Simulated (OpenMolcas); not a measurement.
# Os²⁺ among point charges: CASSCF and CASPT2 levels and susceptibility, part 2 of 2

Aim: the splitting of the states of Os²⁺ in the field of 6 point charges, its lowest levels with spin-orbit coupling and its magnetic susceptibility.

OpenMolcas 26.06; ANO-RCC-VDZP, DKH2, active space 6 electrons in 5 orbitals (5d), orbitals: per spin and parity. Surroundings: 6 point charges of -1.7 e arranged as an octahedron (Oh), 1.94 Å from the ion.

### Step 7. CASPT2: IPEA 0.25, imaginary shift 0.1 (closed shells correlated: 5s 5p)

The input, a.inp:

```
>>> COPY JOB001 $Project.JobIph
&CASPT2
Multistate=5 1 2 3 4 5
NoMult
Frozen=14 16
IPEA=0.25
Imaginary=0.1
MaxIter=60
WThr=0.0 0.3 0.05
PrWF=0.5
NoMix
>>> COPY JOB002 $Project.JobIph
&CASPT2
Multistate=45 1 2 3 4 5 6 7 8 9 10 11 12 13 14 15 16 17 18 19 20 21 22
23 24 25 26 27 28 29 30 31 32 33 34 35 36 37 38 39 40 41 42 43 44 45
NoMult
Frozen=14 16
IPEA=0.25
Imaginary=0.1
MaxIter=60
WThr=0.0 0.3 0.05
PrWF=0.5
NoMix
>>> COPY JOB003 $Project.JobIph
&CASPT2
Multistate=50 1 2 3 4 5 6 7 8 9 10 11 12 13 14 15 16 17 18 19 20 21 22
23 24 25 26 27 28 29 30 31 32 33 34 35 36 37 38 39 40 41 42 43 44 45 46
47 48 49 50
NoMult
Frozen=14 16
IPEA=0.25
Imaginary=0.1
MaxIter=60
WThr=0.0 0.3 0.05
PrWF=0.5
NoMix
```

Output:

```text
Orbital specifications:
      -----------------------

      Symmetry species                           1   2
                                                ag  au
      Frozen orbitals                           14  16
      Inactive orbitals                          1   3
      Active orbitals                            5   0
      Secondary orbitals                        16  13
      Deleted orbitals                           0   0
      Number of basis functions                 36  32
Type of calculation                        SS-CASPT2
      Fock operator                              state-specific
      IPEA shift                                 0.25
      Real shift                                 0.00
      Imaginary shift                            0.10
      The input orbitals will be transformed to quasi-canonical
Reference energy:      -17242.4132377210
      E2 (Non-variational):      -0.2474036438
      Shift correction:          -0.0002226953
      E2 (Variational):          -0.2476263391
      Total energy:          -17242.6608640601
      Residual norm:              0.0000006786
      Reference weight:           0.94785
      Contributions to the CASPT2 correlation energy
      Active & Virtual Only:         -0.0702039275
      One Inactive Excited:          -0.1131066762
      Two Inactive Excited:          -0.0640930402
Reference energy:      -17242.4132377210
      E2 (Non-variational):      -0.2470435590
      Shift correction:          -0.0002083877
      E2 (Variational):          -0.2472519467
      Total energy:          -17242.6604896677
      Residual norm:              0.0000003668
      Reference weight:           0.94827
      Contributions to the CASPT2 correlation energy
      Active & Virtual Only:         -0.0700331555
      One Inactive Excited:          -0.1129808460
      Two Inactive Excited:          -0.0640295574
::    CASPT2 Root  1     Total energy: -17242.66086406
::    CASPT2 Root  2     Total energy: -17242.66048967
::    CASPT2 Root  3     Total energy: -17242.66051875
::    CASPT2 Root  4     Total energy: -17242.56818333
::    CASPT2 Root  5     Total energy: -17242.56787545
Orbital specifications:
      -----------------------

      Symmetry species                           1   2
                                                ag  au
      Frozen orbitals                           14  16
      Inactive orbitals                          1   3
      Active orbitals                            5   0
      Secondary orbitals                        16  13
      Deleted orbitals                           0   0
      Number of basis functions                 36  32
Type of calculation                        SS-CASPT2
      Fock operator                              state-specific
      IPEA shift                                 0.25
      Real shift                                 0.00
      Imaginary shift                            0.10
      The input orbitals will be transformed to quasi-canonical
Reference energy:      -17242.4077234852
      E2 (Non-variational):      -0.2537595138
      Shift correction:          -0.0001934030
      E2 (Variational):          -0.2539529168
      Total energy:          -17242.6616764020
      Residual norm:              0.0000005798
      Reference weight:           0.94756
      Contributions to the CASPT2 correlation energy
      Active & Virtual Only:         -0.0754171805
      One Inactive Excited:          -0.1113775712
      Two Inactive Excited:          -0.0669647621
Reference energy:      -17242.4077234850
      E2 (Non-variational):      -0.2538227876
      Shift correction:          -0.0001938675
      E2 (Variational):          -0.2540166551
      Total energy:          -17242.6617401401
      Residual norm:              0.0000006099
      Reference weight:           0.94752
      Contributions to the CASPT2 correlation energy
      Active & Virtual Only:         -0.0754567341
      One Inactive Excited:          -0.1113866688
      Two Inactive Excited:          -0.0669793847
::    CASPT2 Root  1     Total energy: -17242.66167640
::    CASPT2 Root  2     Total energy: -17242.66174014
::    CASPT2 Root  3     Total energy: -17242.66174002
::    CASPT2 Root  4     Total energy: -17242.64391197
::    CASPT2 Root  5     Total energy: -17242.64392070
::    CASPT2 Root  6     Total energy: -17242.64392248
::    CASPT2 Root  7     Total energy: -17242.58889793
::    CASPT2 Root  8     Total energy: -17242.58892335
::    CASPT2 Root  9     Total energy: -17242.58893501
::    CASPT2 Root 10     Total energy: -17242.58512823
::    CASPT2 Root 11     Total energy: -17242.58512884
::    CASPT2 Root 12     Total energy: -17242.58512683
::    CASPT2 Root 13     Total energy: -17242.58245375
::    CASPT2 Root 14     Total energy: -17242.58233543
::    CASPT2 Root 15     Total energy: -17242.57728768
::    CASPT2 Root 16     Total energy: -17242.57724440
::    CASPT2 Root 17     Total energy: -17242.57725384
::    CASPT2 Root 18     Total energy: -17242.56697864
::    CASPT2 Root 19     Total energy: -17242.56683208
::    CASPT2 Root 20     Total energy: -17242.56683365
::    CASPT2 Root 21     Total energy: -17242.54184172
::    CASPT2 Root 22     Total energy: -17242.50848916
::    CASPT2 Root 23     Total energy: -17242.50859067
::    CASPT2 Root 24     Total energy: -17242.50845997
::    CASPT2 Root 25     Total energy: -17242.49975739
::    CASPT2 Root 26     Total energy: -17242.49971545
::    CASPT2 Root 27     Total energy: -17242.49876684
::    CASPT2 Root 28     Total energy: -17242.49894358
::    CASPT2 Root 29     Total energy: -17242.49898797
::    CASPT2 Root 30     Total energy: -17242.49396057
Orbital specifications:
      -----------------------

      Symmetry species                           1   2
                                                ag  au
      Frozen orbitals                           14  16
      Inactive orbitals                          1   3
      Active orbitals                            5   0
      Secondary orbitals                        16  13
      Deleted orbitals                           0   0
      Number of basis functions                 36  32
Type of calculation                        SS-CASPT2
      Fock operator                              state-specific
      IPEA shift                                 0.25
      Real shift                                 0.00
      Imaginary shift                            0.10
      The input orbitals will be transformed to quasi-canonical
Reference energy:      -17242.4415464484
      E2 (Non-variational):      -0.2596972123
      Shift correction:          -0.0002072443
      E2 (Variational):          -0.2599044566
      Total energy:          -17242.7014509050
      Residual norm:              0.0000000672
      Reference weight:           0.94519
      Contributions to the CASPT2 correlation energy
      Active & Virtual Only:         -0.0810514246
      One Inactive Excited:          -0.1101394921
      Two Inactive Excited:          -0.0685062956
Reference energy:      -17242.3773113561
      E2 (Non-variational):      -0.2546365993
      Shift correction:          -0.0001949121
      E2 (Variational):          -0.2548315114
      Total energy:          -17242.6321428675
      Residual norm:              0.0000005774
      Reference weight:           0.94718
      Contributions to the CASPT2 correlation energy
      Active & Virtual Only:         -0.0753665431
      One Inactive Excited:          -0.1141361842
      Two Inactive Excited:          -0.0651338721
::    CASPT2 Root  1     Total energy: -17242.70145091
::    CASPT2 Root  2     Total energy: -17242.63214287
::    CASPT2 Root  3     Total energy: -17242.63213752
::    CASPT2 Root  4     Total energy: -17242.63213680
::    CASPT2 Root  5     Total energy: -17242.59745434
::    CASPT2 Root  6     Total energy: -17242.59744141
::    CASPT2 Root  7     Total energy: -17242.59744904
::    CASPT2 Root  8     Total energy: -17242.55578782
::    CASPT2 Root  9     Total energy: -17242.55587506
::    CASPT2 Root 10     Total energy: -17242.55587236
::    CASPT2 Root 11     Total energy: -17242.55579324
::    CASPT2 Root 12     Total energy: -17242.55557368
::    CASPT2 Root 13     Total energy: -17242.55504463
::    CASPT2 Root 14     Total energy: -17242.53559155
::    CASPT2 Root 15     Total energy: -17242.53570770
::    CASPT2 Root 16     Total energy: -17242.53567827
::    CASPT2 Root 17     Total energy: -17242.53023605
::    CASPT2 Root 18     Total energy: -17242.52959805
::    CASPT2 Root 19     Total energy: -17242.52956712
::    CASPT2 Root 20     Total energy: -17242.52937252
::    CASPT2 Root 21     Total energy: -17242.50360588
::    CASPT2 Root 22     Total energy: -17242.50352528
::    CASPT2 Root 23     Total energy: -17242.48330820
::    CASPT2 Root 24     Total energy: -17242.48331697
::    CASPT2 Root 25     Total energy: -17242.48334760
::    CASPT2 Root 26     Total energy: -17242.46744022
::    CASPT2 Root 27     Total energy: -17242.46703084
::    CASPT2 Root 28     Total energy: -17242.46478660
::    CASPT2 Root 29     Total energy: -17242.46283688
::    CASPT2 Root 30     Total energy: -17242.45627799
```

Time for this run: 14 s (1 thread of Intel Xeon Platinum 8375C at 2.90GHz (Ice Lake), shared host).

SS-CASPT2: lowest energy less the reference's lowest, -0.2599 hartree; reference weights 0.932 to 0.952.

Spin-free states, with their symmetry labels:

| state | degeneracy | E (cm-1) | free-ion L (%) |
| --- | --- | --- | --- |
| 1A1 | 1 | 0 | G (54) |
| 3T1 | 3 | 8720 | H (44) |
| 5T2 | 3 | 8960 | D (100) |
| 3T2 | 3 | 12627 | G (37) |
| 1T1 | 3 | 15212 | I (58) |
| 1T2 | 3 | 22826 | I (42) |
| 3T1 | 3 | 24698 | H (69) |
| 3T2 | 3 | 25530 | H (50) |
| 3E | 2 | 26130 | G (51) |
| 3T1 | 3 | 27256 | G (46) |
| 5E | 2 | 29283 | D (100) |
| 3T2 | 3 | 29535 | D (54) |
| 1T2 | 3 | 31957 | I (56) |
| 1E | 2 | 31992 | G (73) |
| 1A1 | 1 | 32132 | I (51) |
| 3A2 | 1 | 35030 | F (100) |
| 1T1 | 3 | 36387 | G (46) |
| 1A2 | 1 | 37577 | I (52) |
| 1T2 | 3 | 37736 | F (31) |
| 3T1 | 3 | 42345 | H (56) |
| 1E | 2 | 43431 | D (57) |
| 3E | 2 | 44271 | H (68) |
| 3T1 | 3 | 44413 | F (36) |
| 3T2 | 3 | 44455 | F (46) |

With spin-orbit coupling:

```tsv
E (cm-1)	Degeneracy	Label	2S+1
0	1	A1	1
7170	2	E	3
8050	3	T1	3
8360	3	T2	3
10690	3	T2	5
11530	1	A1	5
12070	3	T1	5
14520	2	E	3
15360	3	T1	5
17060	3	T2	5
17350	2	E	3
18330	3	T2	3
18610	1	A2	3
18850	3	T1	3
20060	3	T1	1
20510	1	A1	3
24430	3	T2	1
26010	2	E	3
27730	3	T2	3
27870	1	A1	3
28140	3	T1	3
28270	2	E	3
28860	1	A2	3
29160	3	T2	3
```

Powder χT (cm³ K/mol): 0.00 at 2 K, 0.00 at 5 K, 0.00 at 10 K, 0.01 at 20 K, 0.02 at 50 K, 0.03 at 100 K, 0.05 at 150 K, 0.07 at 200 K, 0.09 at 250 K, 0.10 at 300 K.

### Step 8. The methods side by side

A. CASSCF
B. SS-CASPT2, IPEA 0.25, imaginary shift 0.1 (closed shells correlated: 5s 5p)

| method | ground state | first state of that spin (cm-1) | first gap with spin-orbit (cm-1) | χT at 300 K |
| --- | --- | --- | --- | --- |
| A | 1A1 | 1T1 14100 | 5883.0 | 0.12 |
| B | 1A1 | 1T1 15210 | 7174.1 | 0.10 |

### Step 9. Outcome

This closing draws on all 2 parts.

| quantity | value |
| --- | --- |
| method | SS-CASPT2, IPEA 0.25, imaginary shift 0.1 (closed shells correlated: 5s 5p) |
| spin-free ground state | 1A1, 1-fold in its orbital part |
| first state of the same spin within the active space | 1T1 at 15200 cm⁻¹ |
| lowest level | 1-fold A1 |
| next level | 7174.1 cm⁻¹ |
| χT at 300 K | 0.10 cm³ K/mol |
| effective moment at 300 K | 0.90 μB |

Cost by method:

| method | time of its own steps | time with the reference |
| --- | --- | --- |
| A. CASSCF | 38 s | 38 s |
| B. SS-CASPT2, IPEA 0.25, imaginary shift 0.1, +5s 5p | 14 s | 52 s |

Times are of one thread on a shared host.

In words: The spin-free ground state (1A1) comes to 54 % from free-ion G terms and has less than the highest spin computed. CASPT2 does not keep the components of a term degenerate, and the means are used. The field of point charges can differ much from that of real complexes. With metal d orbitals alone active, the gaps between spin states are rough; where two lie within a few thousand cm-1, their order is open. Point charges carry no covalency, so the field is a model and not that of real ligands.
